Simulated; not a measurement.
# C5H16BNSi: one molecule under many settings, part 2 of 2

Gaussian basis; the settings change from run to run. The steps go on from the part before.

## Step 8: PBE-QIDH/ANO-RCC-VTZP

This run has a point charge of 0.50 e beside it.

in.yaml reads:

```yaml
crystal:
  periodic: [false, false, false]
  atoms:
    - {symbol: B, position_ang: [-1.403578, -1.495659, 0.148559]}
    - {symbol: N, position_ang: [-0.310646, -0.631158, 0.198753]}
    - {symbol: Si, position_ang: [0.199584, -0.276405, 1.854273]}
    - {symbol: C, position_ang: [-0.999935, 0.864062, 2.710173]}
    - {symbol: C, position_ang: [0.355607, -0.003458, -0.967261]}
    - {symbol: C, position_ang: [1.786240, -0.530300, -1.067309]}
    - {symbol: C, position_ang: [0.366894, 1.512615, -0.776527]}
    - {symbol: C, position_ang: [-0.372505, -0.321794, -2.264078]}
    - {symbol: H, position_ang: [-1.826341, -1.906682, 1.197514]}
    - {symbol: H, position_ang: [-1.931739, -1.834024, -0.867275]}
    - {symbol: H, position_ang: [0.323411, -1.553326, 2.599683]}
    - {symbol: H, position_ang: [1.544433, 0.361048, 1.832682]}
    - {symbol: H, position_ang: [-1.995543, 0.416324, 2.746619]}
    - {symbol: H, position_ang: [-0.675542, 1.061603, 3.735397]}
    - {symbol: H, position_ang: [-1.073275, 1.819323, 2.185150]}
    - {symbol: H, position_ang: [2.360652, -0.302759, -0.167540]}
    - {symbol: H, position_ang: [2.299995, -0.076111, -1.917865]}
    - {symbol: H, position_ang: [1.780964, -1.613533, -1.206560]}
    - {symbol: H, position_ang: [0.907927, 1.801528, 0.127874]}
    - {symbol: H, position_ang: [-0.653545, 1.896625, -0.707879]}
    - {symbol: H, position_ang: [0.859682, 1.997489, -1.622117]}
    - {symbol: H, position_ang: [0.139545, 0.179969, -3.087952]}
    - {symbol: H, position_ang: [-0.380704, -1.392848, -2.470729]}
    - {symbol: H, position_ang: [-1.406680, 0.026870, -2.240185]}
basis:
  gaussian: {orbitals: ANO-RCC-VTZP, point_charges: [{charge: 0.50, position_ang: [6.753, -0.885, 0.690]}]}
hamiltonian: {xc: {name: PBE-QIDH}}
output: {forces: true}
```

Run with:

```bash
> dft run in.yaml --threads 4 --pin off --events-out ev --progress --plain --max-ram 41984MiB --backend cuda --devices 0, --max-vram 37GiB
```

Log, shortened:

```text
Functional definition: PBE-QIDH
  name "PBE-QIDH"
  cite "Brémond, Sancho-García, Pérez-Jiménez & Adamo, J. Chem. Phys. 141, 031101 (2014) doi:10.1063/1.4890314"
  cite "Perdew, Burke & Ernzerhof, Phys. Rev. Lett. 77, 3865 (1996) doi:10.1103/PhysRevLett.77.3865"
[...]
2641 factors; integrals over basis functions are off by at most 1.1e-3 eV
[...]
mean field -15485.16125486 eV, -569.0691798967 hartree, gradient 4.5e-6 eV, S^2 0.000000; 0 other end points of the search recorded, 0 dependent functions left out
12 core orbitals not correlated: weight in the atoms' cores, before any rotation towards them, 1.000 or more for the frozen orbitals, at most 0.000 for the correlated occupied ones
reference -15485.16127756 eV, -569.0691807309 hartree; 24, 24 occupied and 432, 432 virtual orbitals, 2641 factors
second order -41.30249857 eV of doubles, -0.00000000 eV of singles
[...]
Atom 14 at    -1.073275     1.819323     2.185150 Å, force     0.010421    -0.159238     0.087428 eV/Å
Atom 15 at     2.360652    -0.302759    -0.167540 Å, force    -0.118615    -0.010586    -0.098658 eV/Å
Atom 16 at     2.299995    -0.076111    -1.917865 Å, force    -0.099984    -0.056309     0.104740 eV/Å
Atom 17 at     1.780964    -1.613533    -1.206560 Å, force    -0.024876     0.165650     0.015623 eV/Å
Atom 18 at     0.907927     1.801528     0.127874 Å, force    -0.091566    -0.049810    -0.131695 eV/Å
Atom 19 at    -0.653545     1.896625    -0.707879 Å, force     0.173815    -0.082870    -0.014162 eV/Å
Atom 20 at     0.859682     1.997489    -1.622117 Å, force    -0.082674    -0.081636     0.118564 eV/Å
Atom 21 at     0.139545     0.179969    -3.087952 Å, force    -0.075834    -0.069050     0.136421 eV/Å
Atom 22 at    -0.380704    -1.392848    -2.470729 Å, force     0.004078     0.173590     0.042613 eV/Å
Atom 23 at    -1.406680     0.026870    -2.240185 Å, force     0.188546    -0.053022     0.012837 eV/Å
Dipole moment:    -0.010362     0.297271    -0.128386 e Å
```

It took 16 s on 1 × H100 (card shared with other runs) with 4 threads of AMD EPYC 7R13, shared host; peak host memory 4.6 GiB.

Largest force 0.249 eV/Å, dipole 1.56 D.

## Step 9: HSE06/def2-SVPD

This run has multiplicity 3, D4 dispersion, the search for lower states set to light.

Edit in.yaml of step 8 so:

```diff
@@ -28,4 +28,5 @@
 basis:
-  gaussian: {orbitals: ANO-RCC-VTZP, point_charges: [{charge: 0.50, position_ang: [6.753, -0.885, 0.690]}]}
-hamiltonian: {xc: {name: PBE-QIDH}}
-output: {forces: true}
+  gaussian: {orbitals: def2-SVPD}
+magnetization: {spin_polarized: true, initial_magnetization: 2}
+hamiltonian: {xc: {name: HSE06}, dispersion: d4}
+scf: {lower_state_search: light}
```

Launched as before.

Log, shortened:

```text
Functional definition: HSE06
  name "HSE06"
  cite "Heyd, Scuseria & Ernzerhof, J. Chem. Phys. 118, 8207 (2003) doi:10.1063/1.1564060"
  cite "Krukau, Vydrov, Izmaylov & Scuseria, J. Chem. Phys. 125, 224106 (2006) doi:10.1063/1.2404663"
  cite "Heyd & Scuseria, J. Chem. Phys. 120, 7274 (2004) doi:10.1063/1.1668634"
  cite "Ernzerhof & Perdew, J. Chem. Phys. 109, 3313 (1998) doi:10.1063/1.476928"
  cite "Perdew, Burke & Ernzerhof, Phys. Rev. Lett. 77, 3865 (1996) doi:10.1103/PhysRevLett.77.3865"
  parent pbe
[...]
  # The whole range is PBE's own exchange, as in plane waves. The composition of these papers is wPBEh.
[...]
2448 factors; their error is unknown
297 factors; integrals over basis functions are off by at most 2.2e-7 eV
[...]
mean field -15465.43320430 eV, -568.3441874110 hartree, gradient 1.0e-5 eV, S^2 2.008846; 5 other end points of the search recorded, 0 dependent functions left out
reference -15465.43327487 eV, -568.3441900043 hartree; 37, 35 occupied and 255, 257 virtual orbitals, 2448 factors
Total energy: -15465.96289900 eV, -568.3636533322 hartree
```

Wall time 4.2 s (1 × H100 (card shared with other runs) with 4 threads of AMD EPYC 7R13, shared host); peak host memory 1.1 GiB.

⟨S²⟩ 2.009.

## Step 10: B2PLYP/def2-mTZVP

Options: charge -1, multiplicity 2, atoms shaken by 0.15 Å, high accuracy, the search for lower states set to off.

in.yaml reads:

```yaml
crystal:
  periodic: [false, false, false]
  atoms:
    - {symbol: B, position_ang: [-1.233250, -1.338557, 0.195230]}
    - {symbol: N, position_ang: [-0.537375, -0.585502, -0.183582]}
    - {symbol: Si, position_ang: [0.277691, -0.302897, 2.049254]}
    - {symbol: C, position_ang: [-0.975411, 0.885779, 2.655226]}
    - {symbol: C, position_ang: [0.359931, 0.170809, -0.933077]}
    - {symbol: C, position_ang: [1.532789, -0.647961, -1.133718]}
    - {symbol: C, position_ang: [0.370522, 1.435043, -0.939671]}
    - {symbol: C, position_ang: [-0.192639, -0.301839, -2.262373]}
    - {symbol: H, position_ang: [-1.728380, -1.893864, 1.128494]}
    - {symbol: H, position_ang: [-1.912852, -1.864757, -0.757743]}
    - {symbol: H, position_ang: [-0.102393, -1.699337, 2.665605]}
    - {symbol: H, position_ang: [1.676481, 0.247591, 1.696771]}
    - {symbol: H, position_ang: [-2.141990, 0.402974, 2.683359]}
    - {symbol: H, position_ang: [-0.858536, 1.023153, 3.593961]}
    - {symbol: H, position_ang: [-0.992468, 1.984064, 2.152817]}
    - {symbol: H, position_ang: [2.370172, -0.286519, -0.363032]}
    - {symbol: H, position_ang: [2.533086, -0.119384, -2.165175]}
    - {symbol: H, position_ang: [1.723537, -1.692115, -1.111097]}
    - {symbol: H, position_ang: [0.554116, 1.690183, 0.133132]}
    - {symbol: H, position_ang: [-0.741776, 1.674924, -0.484988]}
    - {symbol: H, position_ang: [0.850766, 1.894749, -1.422462]}
    - {symbol: H, position_ang: [0.289063, 0.263927, -3.159474]}
    - {symbol: H, position_ang: [-0.413755, -1.603483, -2.342810]}
    - {symbol: H, position_ang: [-1.280007, -0.365926, -2.347233]}
basis:
  gaussian: {orbitals: def2-mTZVP}
total_charge: -1
magnetization: {spin_polarized: true, initial_magnetization: 1}
hamiltonian: {xc: {name: B2PLYP}}
accuracy: high
scf: {lower_state_search: off}
```

Run with:

```bash
> dft run in.yaml --threads 4 --pin off --events-out ev --progress --plain --max-ram 41984MiB --backend cpu
```

Log, shortened:

```text
Functional definition: B2PLYP
  name "B2PLYP"
  cite "Grimme, J. Chem. Phys. 124, 034108 (2006) doi:10.1063/1.2148954"
  cite "Becke, Phys. Rev. A 38, 3098 (1988) doi:10.1103/PhysRevA.38.3098"
  cite "Lee, Yang & Parr, Phys. Rev. B 37, 785 (1988) doi:10.1103/PhysRevB.37.785"
[...]
4518 factors; integrals over basis functions are off by at most 2.5e-8 eV
[...]
mean field -15453.23522982 eV, -567.8959201169 hartree, gradient 6.8e-8 eV, S^2 0.760205; 0 other end points of the search recorded, 0 dependent functions left out
12 core orbitals not correlated: weight in the atoms' cores, before any rotation towards them, 1.000 or more for the frozen orbitals, at most 0.000 for the correlated occupied ones
reference -15453.23526757 eV, -567.8959215042 hartree; 25, 24 occupied and 166, 167 virtual orbitals, 4518 factors
second order -37.20252229 eV of doubles, -0.00000000 eV of singles
Total energy: -15463.27994859 eV, -568.2650567231 hartree
Checks for a lower state left out: stability, starts, cluster_reference, orbital_swaps, neighbouring_geometries, increment
```

Wall time 21 s (4 threads of AMD EPYC 7R13, shared host); peak memory 1.3 GiB.

⟨S²⟩ 0.760.

## Step 11: The runs in one table

```tsv
level	charge	multiplicity	geometry	functions	energy (eV)	time
PBE0/def2-mTZVPP	0	1	relaxed	245	-15482.029	3.6 s
PBEsol/x2c-TZVPPall	0	1	relaxed	483	-15451.050	3.1 s
PBE0-DH/def2-SVPD	0	1	shaken	292	-15469.689	3 s
PBE0/def2-SVPD	0	1	relaxed	292	-15472.032	6 s
wPBEh/aug-pcseg-2	0	3	scaled	740	-15477.108	10 s
B3LYP5/6-31G*	0	3	relaxed	156	-15479.179	10 s
PBE-QIDH/ANO-RCC-VTZP	0	1	relaxed, point charge	468	-15498.929	16 s
HSE06/def2-SVPD	0	3	relaxed	292	-15465.963	4.2 s
B2PLYP/def2-mTZVP	-1	2	shaken	203	-15463.280	21 s
```

## Step 12: Summary of results

The summary covers parts 1 to 2.

| quantity | value |
| --- | --- |
| runs | 9 |
| quickest | PBE0-DH/def2-SVPD, 3 s |
| slowest | B2PLYP/def2-mTZVP, 21 s |
| spread of total energies, same state and geometry | 31.0 eV |
| dipole, same state and geometry | 1.68 to 1.77 D |

What this shows: Run time spans a factor of 7, from PBE0-DH/def2-SVPD to B2PLYP/def2-mTZVP. The jobs differ in tasks and options as well as level. The totals spread over 31 eV; they can't be compared across methods or bases. Some of these runs are scalar-relativistic and others not, which shifts the totals of all-electron atoms past neon by several eV an atom and more; core potentials, where a basis has them, take the core out of the total altogether. At the PBE0-D4/def2-TZVP geometry and in the same state, the sound runs without point charges leave forces up to 0.39 eV/Å (PBE0/def2-SVPD), against 6.6 eV/Å where the atoms were moved.
